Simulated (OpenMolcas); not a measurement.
**Hf²⁺ among point charges: CASSCF levels and susceptibility**

How does a field of 6 point charges split the states of Hf²⁺, and what χT follows?

Program: OpenMolcas 26.06. Level of theory: state-averaged CASSCF, spin-orbit coupling by RASSI with atomic mean-field integrals. These are calculated values, not measurements, unless marked.

1 further run of the same task is left out (it didn't finish).

### 1 Starting point

| Item | Value |
| --- | --- |
| Species | Hf²⁺ (hafnium, Z = 72, 70 electrons) |
| Basis | ANO-RCC-VDZP [7s6p4d2f1g], 68 functions |
| Scalar Hamiltonian | DKH2, point nucleus |
| Inactive shells | 1s 2s 2p 3s 3p 3d 4s 4p 4d 4f 5s 5p |
| Active space | 2 electrons in 5 orbitals (5d) |
| Some configurations of this space | 5d2 |
| Orbitals | optimised for each spin and parity, averaged over all roots |

Outer shells as boxes (Hund's rule):

5d2
```
5d [↑ ][↑ ][  ][  ][  ]
```

The ion sits among 6 point charges of -1.5 e arranged as an octahedron (Oh), 1.83 Å from the ion. The active orbitals were held to one l.

Each step is its own input file, run in one work folder so that later steps find the files of earlier ones. Labels, J, g values, rates, χT and fits are worked out afterwards by a script from the matrices that RASSI stores. The input lists half of the charges; inversion (Group=XYZ) makes the rest.

### 2 GATEWAY and SEWARD: basis and integrals

a.inp

```
&GATEWAY
Coord
1

Hf 0.0 0.0 0.0
Basis=ANO-RCC-VDZP
Group=XYZ
NoMove
AngMom=0.0 0.0 0.0
AMFI
XField
3 Angstrom 0
1.830000 0.000000 0.000000 -1.500000
0.000000 1.830000 0.000000 -1.500000
0.000000 0.000000 1.830000 -1.500000
&SEWARD
```

On the command line:

```sh
> OMP_NUM_THREADS=1 MOLCAS_MEM=1689 MOLCAS_PROJECT=a pymolcas a.inp > a.log
```

Output:

```text
Basis set label: HF.ANO-RCC...7S6P4D2F1G.

      Electronic valence basis set:
      ------------------
      Associated Effective Charge  72.000000 au
      Associated Actual Charge     72.000000 au
      Nuclear Model: Point charge

      Shell  nPrim  nBasis  Cartesian Spherical Contaminant
         s      24       7        X
         p      21       6        X
         d      15       4                 X
         f      11       2                 X
         g       4       1                 X
                  Relativistic Douglas-Kroll-Hess integrals:
                    - DKH order of Hamiltonian: 2
                    - DKH order of Properties : 0
                  Atomic mean-field integrals
```

### 3 CASSCF: triplets of even parity, 10 roots

a.inp

```
&RASSCF
FileOrb=start.orb
Symmetry=1
Spin=3
nActEl=2 0 0
Inactive=15 19
Ras2=5 0
CIRoot=10 10 1
SDav=10
CIMx=300
Iter=120 100
PrWF=0.3
OrbListing=Nothing
MaxOrb=0
SupSym
1
20 4 5 6 7 8 10 11 12 13 14 16 17 18 19 20 23 24 25 26 27
0
>>> COPY $Project.JobIph JOB001
```

On the command line:

```sh
> OMP_NUM_THREADS=1 MOLCAS_MEM=1689 MOLCAS_PROJECT=a pymolcas a.inp > a.log
```

start.orb holds the contracted functions of the basis, ordered by shell, or the orbitals of the step before.

Output (excerpt; [...] marks lines left out):

```text
[...]
      Number of active orbitals                  5
[...]
      Spin quantum number                      1.0
[...]
      Active orbitals                            5   0
[...]
      Number of CSFs                            10
      Number of root(s) required                10
[...]
      Convergence after  9 iterations
[...]
      Natural orbitals and occupation numbers for root  1
      sym 1:   0.996341   0.996341  -0.000000   0.003659   0.003659
      Natural orbitals and occupation numbers for root  2
      sym 1:  -0.000000   0.996339   0.003661   0.996339   0.003661
      Natural orbitals and occupation numbers for root  3
      sym 1:   0.996317   0.003683   0.003683   0.996317  -0.000000
::    RASSCF root number  1 Total energy: -15068.82240538
::    RASSCF root number  2 Total energy: -15068.82240538
::    RASSCF root number  3 Total energy: -15068.82240538
[...]
::    RASSCF root number  7 Total energy: -15068.60886078
::    RASSCF root number  8 Total energy: -15068.60886078
::    RASSCF root number  9 Total energy: -15068.60886078
::    RASSCF root number 10 Total energy: -15068.43726366
```

### 4 Reference wave functions, singlets of even parity, 15 roots

a.inp

```
&RASSCF
FileOrb=start.orb
Symmetry=1
Spin=1
nActEl=2 0 0
Inactive=15 19
Ras2=5 0
CIRoot=15 15 1
SDav=15
CIMx=300
Iter=120 100
PrWF=0.3
OrbListing=Nothing
MaxOrb=0
SupSym
1
20 4 5 6 7 8 10 11 12 13 14 16 17 18 19 20 23 24 25 26 27
0
>>> COPY $Project.JobIph JOB002
```

On the command line:

```sh
> OMP_NUM_THREADS=1 MOLCAS_MEM=1689 MOLCAS_PROJECT=a pymolcas a.inp > a.log
```

Output (excerpt; [...] marks lines left out):

```text
[...]
      Number of active orbitals                  5
[...]
      Spin quantum number                      0.0
[...]
      Active orbitals                            5   0
[...]
      Number of CSFs                            15
      Number of root(s) required                15
[...]
      Convergence after  8 iterations
[...]
      Natural orbitals and occupation numbers for root  1
      sym 1:   0.990688   0.000000   0.001842   0.001234   1.006236
      Natural orbitals and occupation numbers for root  2
      sym 1:   0.997444   0.001476   0.000000   0.999523   0.001557
      Natural orbitals and occupation numbers for root  3
      sym 1:   0.001592   0.001436   0.000000   0.996484   1.000488
::    RASSCF root number  1 Total energy: -15068.79256537
::    RASSCF root number  2 Total energy: -15068.79256537
::    RASSCF root number  3 Total energy: -15068.79256537
[...]
::    RASSCF root number 12 Total energy: -15068.59241150
::    RASSCF root number 13 Total energy: -15068.39863377
::    RASSCF root number 14 Total energy: -15068.39863377
::    RASSCF root number 15 Total energy: -15068.35737047
```

### 5 State interaction with spin-orbit coupling

a.inp

```
&RASSI
NrOfJobIphs=2 10 15
1 2 3 4 5 6 7 8 9 10
1 2 3 4 5 6 7 8 9 10 11 12 13 14 15
IphNames
JOB001
JOB002
EJob
SpinOrbit
DIPRint=1.0
SOCoupling=1000.0
Subsets=2
Property=9
'ANGMOM' 1 'ANGMOM' 2 'ANGMOM' 3 'MLTPL  1' 1 'MLTPL  1' 2 'MLTPL  1' 3
'AMFI' 1 'AMFI' 2 'AMFI' 3
SOProperty=3
'ANGMOM' 1 'ANGMOM' 2 'ANGMOM' 3
```

Output (excerpt; [...] marks lines left out):

```text
SPIN-FREE ENERGIES:
  (Shifted by EMIN (a.u.) =     -15068.8224053771)
 SF State       Relative EMIN(au)   Rel lowest level(eV)    D:o, cm**(-1)      L_eff
     1             0.0000000000        0.0000000000              0.0000         2.7
     2             0.0000000000        0.0000000000              0.0000         2.7
     3             0.0000000000        0.0000000000              0.0000         2.7
    11             0.0298400107        0.8119880577           6549.1254         3.2
    12             0.0298400107        0.8119880577           6549.1254         3.2
    13             0.0298400107        0.8119880577           6549.1254         3.2
    14             0.0299833354        0.8158881202           6580.5815         3.2
    15             0.0299833354        0.8158881202           6580.5815         3.2
    16             0.0714927611        1.9454171373          15690.8474         2.6
     4             0.1859122959        5.0589312914          40803.0326         2.9
[...]
Eigenvalues of complex Hamiltonian:
   -----------------------------------
  (Shifted by EMIN (a.u.) =     -15068.8224053771)
 SO State       Relative EMIN(au)   Rel lowest level(eV)    D:o, cm**(-1)     J-value
     1            -0.0021215028        0.0000000000              0.0000         1.9
     2            -0.0021215028        0.0000000000              0.0000         2.2
     3            -0.0020271519        0.0025674194             20.7076         2.0
     4            -0.0020271519        0.0025674194             20.7076         2.1
     5            -0.0020271519        0.0025674194             20.7076         2.2
     6             0.0015337719        0.0994650914            802.2401         2.8
     7             0.0015337719        0.0994650914            802.2401         2.1
     8             0.0015337719        0.0994650914            802.2401         2.8
     9             0.0030674071        0.1411974320           1138.8341         2.8
    10             0.0297341948        0.8668376930           6991.5175         2.5
    11             0.0297341948        0.8668376930           6991.5175         2.6
[...]
```

These steps: 5 s of run time, 1 thread of Arm Neoverse V2, shared host.

Spin-free states, with their symmetry labels:

```tsv
state	degeneracy	E (cm-1)	free-ion L (%)
3T1	3	0	F (84)
1T2	3	6549	G (54)
1E	2	6581	G (56)
1A1	1	15691	S (52)
3T2	3	40803	F (100)
3T1	3	46868	P (84)
1T2	3	48543	D (54)
1T1	3	50478	G (100)
3A2	1	84529	F (100)
1E	2	93007	D (56)
1A1	1	102063	G (52)
```

With spin-orbit coupling:

```csv
E (cm-1),Degeneracy,Label,2S+1
0.0,2,E,3
20.7,3,T2,3
802.2,3,T1,3
1139,1,A1,3
6992,3,T2,1
7042,2,E,1
16150,1,A1,1
40958,1,A2,3
41117,3,T2,3
41418,3,T1,3
41427,2,E,3
46923,1,A1,3
47124,3,T1,3
47450,3,T2,3
47592,2,E,3
49133,3,T2,1
50978,3,T1,1
85062,3,T2,3
93525,2,E,1
102583,1,A1,1
```

Powder χT (cm³ K/mol): 0.02 at 2 K, 0.04 at 5 K, 0.08 at 10 K, 0.12 at 20 K, 0.17 at 50 K, 0.23 at 100 K, 0.28 at 150 K, 0.33 at 200 K, 0.39 at 250 K, 0.44 at 300 K.

### 6 Outcome

| quantity | value |
| --- | --- |
| method | CASSCF |
| spin-free ground state | 3T1, 3-fold in its orbital part |
| first state of the same spin within the active space | 3T2 at 40800 cm⁻¹ |
| lowest level | 2-fold E, g = 0.00, 0.00, 0.00 |
| next level | 20.7 cm⁻¹ |
| χT at 300 K | 0.44 cm³ K/mol |
| effective moment at 300 K | 1.87 μB |

In words: The spin-free ground state (3T1) comes to 84 % from free-ion F terms and keeps the highest spin of the shell. χT at 300 K is 0.44, against 1.00 cm³ K/mol for the spin alone, so spin-orbit coupling lowers it. The field of point charges can differ much from that of real complexes. Point charges carry no covalency, so the field is a model and not that of real ligands.
